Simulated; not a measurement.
# CoSi2: sliding across a plane, part 2 of 2

This session takes CoSi2 and sets out to slide the crystal rigidly across a (0 0 1) plane.

DFT PBE, scalar-relativistic, plane waves, PAW. Earlier steps stand in the parts before.

## Step 8: At f = 0.100

Input file input.yaml:

```yaml
crystal:
  lattice:
    - [-2.6799390577, -2.6799390577, 0.0]
    - [2.6799390577, -2.6799390577, 0.0]
    - [-0.2679939058, -0.2679939058, 10.7197562308]
  atoms:
    - { symbol: Co, position: [0.48125, 0.5, 0.1875] }
    - { symbol: Co, position: [-0.04375, 0.0, 0.4375] }
    - { symbol: Co, position: [0.43125, 0.5, 0.6875] }
    - { symbol: Co, position: [-0.09375, 0.0, 0.9375] }
    - { symbol: Si, position: [0.49375, 0.0, 0.0625] }
    - { symbol: Si, position: [-0.03125, 0.5, 0.3125] }
    - { symbol: Si, position: [0.44375, 0.0, 0.5625] }
    - { symbol: Si, position: [-0.08125, 0.5, 0.8125] }
    - { symbol: Si, position: [0.46875, 0.0, 0.3125] }
    - { symbol: Si, position: [-0.05625, 0.5, 0.5625] }
    - { symbol: Si, position: [0.41875, 0.0, 0.8125] }
    - { symbol: Si, position: [-0.00625, 0.5, 0.0625] }
basis:
  ecutwfc: 420
kpoints:
  mp_grid: { grid: [12, 12, 5] }
hamiltonian:
  xc: pbe
scf:
  occupations: { method: gaussian, width: 0.15 }
output:
  forces: true
  stress: true
  eigenvalues: true
```

On the command line:

```
> dft run input.yaml --threads 2 --pin off --max-ram 5120MiB --backend cpu --events-out ev --progress --plain --runs-dir out
```

Standard output (excerpt; [...] marks lines left out):

```text
[...]
SCF converged after 9 iterations
Free energy (F): -25596.157935 eV
[...]
E sigma→0 (E₀):  -25596.134119 eV
Entropy (-TS):   -0.047632 eV (-3.969 meV/atom)
Fermi energy:    12.846268 eV
[...]
--- Forces (eV/Å), atoms counted from 1 ---
  atom   1  Co     0.12472690     0.12472690    -0.03316621
  atom   2  Co    -0.01024761    -0.01024761    -0.02333574
  atom   3  Co    -0.04215056    -0.04215056     0.00839828
  atom   4  Co    -1.92005083    -1.92005083    -1.49665954
  atom   5  Si     1.92677348     1.92677348     1.60222105
  atom   6  Si     0.07407328     0.07407328     0.00864117
  atom   7  Si    -0.01094384    -0.01094384     0.00622444
  atom   8  Si    -0.05096400    -0.05096400     0.00913089
[...]
--- Stress (GPa, compression-positive) ---
        1.309483       1.616930       4.103472
        1.616930       1.309483       4.103472
        4.103473       4.103473       2.174651
  P = ⅓ Tr σ = 1.5979 GPa (15.979 kbar)
--- Band table (eV; the first three rows and the last of 217) ---
[...]
```

Run time: 1.7 min. Hardware: 2 threads of AMD EPYC 7R43 (Zen 3), shared host; peak memory 1.5 GiB.

## Step 9: Changed: preconditioner none, mixing.algorithm broyden, mixing.beta 0.2, mixing.ndim 16

input.yaml, as its differences from that of step 8:

```diff
@@ -26,5 +26,6 @@
   occupations: { method: gaussian, width: 0.15 }
+  mixing: { preconditioner: none, algorithm: broyden, beta: 0.2, ndim: 16 }
 output:
   forces: true
+  eigenvalues: true
   stress: true
-  eigenvalues: true
```

On the command line:

```
> dft run input.yaml --threads 2 --pin off --max-ram 5120MiB --backend cpu --events-out ev --progress --plain --runs-dir out
```

Standard output (excerpt; [...] marks lines left out):

```text
Warning: RAYON_NUM_THREADS=2 ignored (pool sized by the plan → 2); use --threads N
[...]
Pseudopotentials: kind: paw
Pseudopotential: Co, paw, valence charge 17, recommended cutoff 420 eV (normal), Co.paw
Pseudopotential: Si, paw, valence charge 4, recommended cutoff 420 eV (normal), Si.paw
Functional definition: PBE
[...]
Crystal: 12 atoms, lattice volume = 153.980 Å³
Basis set: ecut = 420 eV, 2985 PW (Γ), exchange–correlation on 54×54×144 points (8 copies of the dense FFT grid, shifted against one another)
Bands: 62, of which v1, the nominal top of the filled ones, is band 50 counted from 1 (49 counted from 0)
Symmetry: 2 space group operations
Space group: Pm (ITA 6), of the structure as read, at distance tolerance 5.4e-5 Å
k-points: 217 of 720 (time reversal used)
[...]
Free energy (F): -25596.157935 eV
[...]
E sigma→0 (E₀):  -25596.134119 eV
Entropy (-TS):   -0.047632 eV (-3.969 meV/atom)
Fermi energy:    12.846277 eV
[...]
--- Forces (eV/Å), atoms counted from 1 ---
  atom   1  Co     0.12471120     0.12471120    -0.03319832
  atom   2  Co    -0.01025078    -0.01025078    -0.02332354
  atom   3  Co    -0.04215714    -0.04215714     0.00840786
  atom   4  Co    -1.92004925    -1.92004925    -1.49666562
  atom   5  Si     1.92677735     1.92677735     1.60222563
  atom   6  Si     0.07407254     0.07407254     0.00863707
  atom   7  Si    -0.01094676    -0.01094676     0.00623322
  atom   8  Si    -0.05096473    -0.05096473     0.00913791
[...]
--- Stress (GPa, compression-positive) ---
        1.309383       1.616941       4.103453
        1.616941       1.309383       4.103453
        4.103453       4.103453       2.174544
  P = ⅓ Tr σ = 1.5978 GPa (15.978 kbar)
--- Band table (eV; the first three rows and the last of 217) ---
[...]
```

It took 2 min on 2 threads of AMD EPYC 7R43 (Zen 3), shared host; peak memory 1.5 GiB.

```
    run     ending  energy change  pressure (GPa)  gap (eV)  force (eV/Å)  cycles     time
 step 8  converged              0             1.6      0.00          3.16       9  1.7 min
variant  converged   0.0 meV/atom             1.6      0.00          3.16      15    2 min
```

The changed mixing doesn't alter the result here (within 0.5 meV/atom). Cost: 15 SCF cycles against 9.

## Step 10: Point f = 0.300

Input file input.yaml:

```yaml
crystal:
  lattice:
    - [-2.6799390577, -2.6799390577, 0.0]
    - [2.6799390577, -2.6799390577, 0.0]
    - [-0.8039817173, -0.8039817173, 10.7197562308]
  atoms:
    - { symbol: Co, position: [0.44375, 0.5, 0.1875] }
    - { symbol: Co, position: [-0.13125, 0.0, 0.4375] }
    - { symbol: Co, position: [0.29375, 0.5, 0.6875] }
    - { symbol: Co, position: [-0.28125, 0.0, 0.9375] }
    - { symbol: Si, position: [0.48125, 0.0, 0.0625] }
    - { symbol: Si, position: [-0.09375, 0.5, 0.3125] }
    - { symbol: Si, position: [0.33125, 0.0, 0.5625] }
    - { symbol: Si, position: [-0.24375, 0.5, 0.8125] }
    - { symbol: Si, position: [0.40625, 0.0, 0.3125] }
    - { symbol: Si, position: [-0.16875, 0.5, 0.5625] }
    - { symbol: Si, position: [0.25625, 0.0, 0.8125] }
    - { symbol: Si, position: [-0.01875, 0.5, 0.0625] }
basis:
  ecutwfc: 420
kpoints:
  mp_grid: { grid: [12, 12, 5] }
hamiltonian:
  xc: pbe
scf:
  occupations: { method: gaussian, width: 0.15 }
output:
  forces: true
  stress: true
  eigenvalues: true
```

On the command line:

```
> dft run input.yaml --threads 2 --pin off --max-ram 5120MiB --backend cpu --events-out ev --progress --plain --runs-dir out
```

Standard output (excerpt; [...] marks lines left out):

```text
Warning: RAYON_NUM_THREADS=2 ignored (pool sized by the plan → 2); use --threads N
[...]
Pseudopotentials: kind: paw
Pseudopotential: Co, paw, valence charge 17, recommended cutoff 420 eV (normal), Co.paw
Pseudopotential: Si, paw, valence charge 4, recommended cutoff 420 eV (normal), Si.paw
Functional definition: PBE
[...]
Crystal: 12 atoms, lattice volume = 153.980 Å³
Basis set: ecut = 420 eV, 2993 PW (Γ), exchange–correlation on 54×54×150 points (8 copies of the dense FFT grid, shifted against one another)
Bands: 62, of which v1, the nominal top of the filled ones, is band 50 counted from 1 (49 counted from 0)
Symmetry: 2 space group operations
Space group: Pm (ITA 6), of the structure as read, at distance tolerance 5.4e-5 Å
k-points: 217 of 720 (time reversal used)
[...]
SCF converged after 10 iterations
Free energy (F): -25589.490160 eV
[...]
E sigma→0 (E₀):  -25589.465887 eV
Entropy (-TS):   -0.048545 eV (-4.045 meV/atom)
Fermi energy:    12.912619 eV
[...]
--- Forces (eV/Å), atoms counted from 1 ---
  atom   1  Co     0.55293838     0.55293838    -0.24655311
  atom   2  Co     0.00639357     0.00639357    -0.10275659
  atom   3  Co     0.03686452     0.03686452     0.10055031
  atom   4  Co   -10.19480210   -10.19480210   -22.39350241
  atom   5  Si     9.17458562     9.17458562    22.91182532
  atom   6  Si     0.13198360     0.13198360     0.11396054
  atom   7  Si    -0.04079523    -0.04079523    -0.04459935
  atom   8  Si     0.03382278     0.03382278    -0.00062520
[...]
--- Stress (GPa, compression-positive) ---
        6.111646       6.820851      16.488809
        6.820851       6.111646      16.488809
       16.488809      16.488809      32.148253
  P = ⅓ Tr σ = 14.7905 GPa (147.905 kbar)
--- Band table (eV; the first three rows and the last of 217) ---
[...]
```

It took 2 min on 2 threads of AMD EPYC 7R43 (Zen 3), shared host; peak memory 1.5 GiB.

## Step 11: All points together

The scan, with free energies counted from the undisturbed cell:

```
    f  γ (mJ/m²)  shear traction (GPa)
0.000          0                   0.0
0.100        633                  35.7
0.200       3022                  95.4
0.300       8071                 168.1
0.400      14771                 162.0
```

Not run, since symmetry makes them alike: 0.600 repeats 0.400, 0.800 repeats 0.200. Energy, pressure and gap are the same there.

## Step 12: Outcome

The summary covers parts 1 to 2.

| quantity | value |
| --- | --- |
| highest fault energy sampled | 14771 mJ/m² at f = 0.400 |
| largest shear traction sampled | 168.1 GPa |
| step 3, run with chi_scale 0.3 (against step 2) | 0.0 meV/atom |
| step 6, run with ecutrho_ratio 4 (against step 5) | 0.0 meV/atom |
| step 9, run with preconditioner none, mixing.algorithm broyden, mixing.beta 0.2, mixing.ndim 16 (against step 8) | 0.0 meV/atom |

**Reading.** Of the points run, the one at f = 0.400 is highest, 14771 mJ/m². The values are for rigid blocks: relaxation normal to the plane would bring them down. The final runs have no spin polarisation, so a magnetic state may lie lower. Where forces pass 15 eV/Å atoms stand far too close, the PAW spheres overlap strongly and those numbers are rough.
